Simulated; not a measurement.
**BN (P6_3/mmc): phonon calculation by linear response, by script**

What are the phonon frequencies of BN (P6_3/mmc)? A script is to give a phonon calculation by linear response; the system is BN (P6_3/mmc).

The COD entry's cell or inner coordinates are ideal or old and differ from later refinements, so a difference from it is no clean test against experiment.

Program: an electronic-structure code, driven from Python. Level of theory: DFT PBE, plane waves, PAW. These are calculated values, not measurements.

**Experimental background.**

Q: Is the gap direct or indirect, and at what energy does it appear?

A: In bulk crystals it is indirect. Photoluminescence at 8 K from crystals grown at high pressure and temperature shows phonon-assisted lines at 5.76, 5.79, 5.86 and 5.89 eV, which the authors take as proof of an indirect gap [3]. Reflectance of a bulk crystal at 10 K has a maximum at 6.1 eV, assigned to direct excitons [6]. A film laid down on sapphire by pulsed laser deposition absorbs most strongly near 214 nm at room temperature, and a Tauc plot was read as a direct gap of about 5.95 eV [8]. That reading is doubtful as a band gap, since the Tauc construction assumes band-to-band absorption without excitonic effects and the edge here is strongly excitonic. An exciton lies below the quasiparticle gap of its own kind, direct or indirect, by its binding energy, some tenths of an eV, and the phonon-assisted lines lie lower still by the energy of the emitted phonon.

Q: How wide are the valence bands?

A: Angle-resolved photoemission at 25 K, on a bulk-like flake exfoliated onto Nb-doped TiO₂, gives 6.8 eV for the π band and 19.4 eV for the π and σ bands together [5].

Q: What are the zone-centre phonon frequencies?

A: The high-frequency in-plane E₂g Raman mode lies at 1366.6 ± 0.2 cm⁻¹ as a mean over six bulk crystals [1], and at 1365.46 ± 0.04 cm⁻¹ in a floating-zone crystal of natural isotopic composition at 295 K [2]. The difference of 1.1 cm⁻¹ exceeds both stated errors and may come from spectrometer calibration. The interlayer shear mode of the same floating-zone crystal is at 51.78 ± 0.09 cm⁻¹ [2]. The infrared-active in-plane E₁u TO mode, fitted to room-temperature reflectance of three epitaxial films on sapphire between 8 and 60 nm thick, falls between 1367.15 and 1368.66 cm⁻¹ [7]; strain may contribute to this spread.

Q: How strongly do the layers bind?

A: Force microscopy on small mesas in ambient air at room temperature gives a cohesion energy of 0.326 ± 0.026 J/m² when the layers are pulled apart and 0.372 ± 0.015 J/m² when they are sheared [4]. The authors suggest that a little friction raises the shear result [4]. The first value is therefore the better one to set beside a calculated interlayer binding energy.

Q: What does pressure do?

A: Earlier work quoted in [3] found that the absorption edge moves down by 36 ± 1 meV/GPa up to 2.3 GPa. Other earlier measurements, also quoted there, show the high- and low-frequency E₂g modes rising by about 4 and 5 cm⁻¹/GPa between 0 and 11 GPa, and place the change to wurtzite BN near 13 GPa [3]. That pressure probably marks a kinetic onset on compression, so it is not a test of the enthalpy crossing between the two phases.

Sources

[1] "Raman Signature and Phonon Dispersion of Atomically Thin Boron Nitride" (2020, arXiv:2008.01656)
[2] "Growth of hexagonal BN crystals by traveling-solvent floating zone" (2024, arXiv:2412.17195)
[3] "Spontaneous emission of color centers at 4eV in hexagonal boron nitride under hydrostatic pressure" (2019, arXiv:1905.07985)
[4] "Direct measurements of interfacial adhesion in 2D materials and van der Waals heterostructures in ambient air" (2020, doi:10.1038/s41467-020-19411-7)
[5] "Electronic Structure of Exfoliated and Epitaxial Hexagonal Boron Nitride" (2018, arXiv:1807.11252)
[6] "Direct band-gap crossover in epitaxial monolayer boron nitride" (2019, doi:10.1038/s41467-019-10610-5)
[7] "Temperature induced giant shift of phonon energy in epitaxial boron nitride layers" (2022, arXiv:2204.12905)
[8] "Unidirectional domain growth of hexagonal boron nitride thin films" (2022, arXiv:2208.09469)

The runs below aren't set against these values.

**1. Starting point**

Symmetry: P6_3/mmc, No. 194, hexagonal system. Conventional cell: a = 2.498 Å, b = 2.498 Å, c = 6.636 Å, α = 90.00°, β = 90.00°, γ = 120.00°. B (site symmetry -6m2) has 3 N at 1.44 Å as nearest neighbours. N (site symmetry -6m2) is surrounded by 3 B at 1.44 Å.

POSCAR, read by the script:

```text
BN
1.0
   2.49824000    0.00000000    0.00000000
  -1.24912000    2.16353930    0.00000000
   0.00000000    0.00000000    6.63570000
B N
2 2
Direct
   0.33333333    0.66666667    0.25000000
   0.66666667    0.33333333    0.75000000
   0.33333333    0.66666667    0.75000000
   0.66666667    0.33333333    0.25000000
```

**2. The script**

The input, dfpt_bn.py:

```python
from pathlib import Path

import dft
from ase.io import read
import numpy as np


def main() -> None:
    atoms = read("POSCAR", format="vasp")
    system = dft.Crystal.from_ase(atoms)

    job = (
        system.calculation()
        .functional("pbe")
        .pseudopotentials("paw")
        .basis(470)
        .occupations("fixed")
        .kpoints(12, 12, 4)
        .phonons("dfpt", points=[(0, 0, 0), (0.5, 0, 0.5)])
    )
    result = job.run(runs_dir="runs")
    ph = result.phonons

    for q in ph.qpoints:
        print("q =", np.round(q.q_frac, 3), "1/cm:", " ".join(f"{w:.1f}" for w in q.omega_inv_cm))


if __name__ == "__main__":
    main()
```

**3. What the engine is handed**

The package turns the script's settings into the engine's input:

```yaml
crystal:
  lattice:
    - [2.49824, 0.0, 0.0]
    - [-1.24912, 2.1635393, 0.0]
    - [0.0, 0.0, 6.6357]
  atoms:
    - { symbol: B, position: [0.33333333, 0.66666667, 0.25] }
    - { symbol: B, position: [0.66666667, 0.33333333, 0.75] }
    - { symbol: "N", position: [0.33333333, 0.66666667, 0.75] }
    - { symbol: "N", position: [0.66666667, 0.33333333, 0.25] }
basis:
  ecutwfc: 470.0
kpoints:
  mp_grid:
    grid: [12, 12, 4]
hamiltonian:
  xc: pbe
  pseudopotentials:
    kind: paw
scf:
  occupations:
    method: fixed
phonons:
  method: dfpt
  qpoints:
    - [0.0, 0.0, 0.0]
    - [0.5, 0.0, 0.5]
```

**4. Running it**

The run is started by

```sh
python dfpt_bn.py
```

The program printed:

```text
q = [0. 0. 0.] 1/cm: -0.0 0.0 0.0 45.4 45.4 123.8 742.0 793.8 1372.0 1372.0 1372.0 1372.0
q = [0.5 0.  0.5] 1/cm: 306.3 306.3 547.6 547.6 613.3 613.3 1163.7 1163.7 1272.6 1272.6 1308.7 1308.7
```

Run time: 49 s. Hardware: 1 thread of Arm Neoverse V1, shared host; peak memory 0.68 GiB.

**5. What the engine kept of the run**

The report of the run holds:

| item | value |
| --- | --- |
| SCF cycles in all | 7 |
| k-points solved | 57 |
| plane waves | 833 |
| bands | 12 |
| valence electrons | 16 |
| free energy (eV) | -1084.81232 |
| Fermi level (eV) | 4.793 |
| lowest empty less highest filled level on the mesh, by band count (eV) | 4.294 |

**6. Phonon frequencies**

Frequencies in cm⁻¹ (negative: imaginary):

| q | frequencies |
| --- | --- |
| 0.000 0.000 0.000 | 0 0 0 45 45 124 742 794 1372 1372 1372 1372 |
| 0.500 0.000 0.500 | 306 306 548 548 613 613 1164 1164 1273 1273 1309 1309 |

**7. Outcome**

| quantity | value |
| --- | --- |
| free energy | -1084.8123 eV (-271.2031 eV/atom) |
| gap on the mesh | 4.29 eV |
| highest frequency | 1372 cm⁻¹ |
| imaginary modes at these points | none |

In words: The long-range field of a polar crystal is left out, so longitudinal optical modes near Γ lie too low. All modes computed here are real. The highest lies at 1372 cm⁻¹ (41.1 THz). On the mesh the gap is 4.29 eV; the true edges may lie between its points. Semilocal functionals usually give gaps below the measured ones. Reading the output:
- The cell isn't relaxed first, so the values belong to this volume.
- Of the deposited cell: the entry's cell lengths or inner coordinates differ somewhat from later room-temperature determinations.
- No non-analytic term is added, so at the zone centre the longitudinal optical modes of a polar crystal aren't split off.
- The structure is taken as given; imaginary modes can come from an unrelaxed or unstable start.
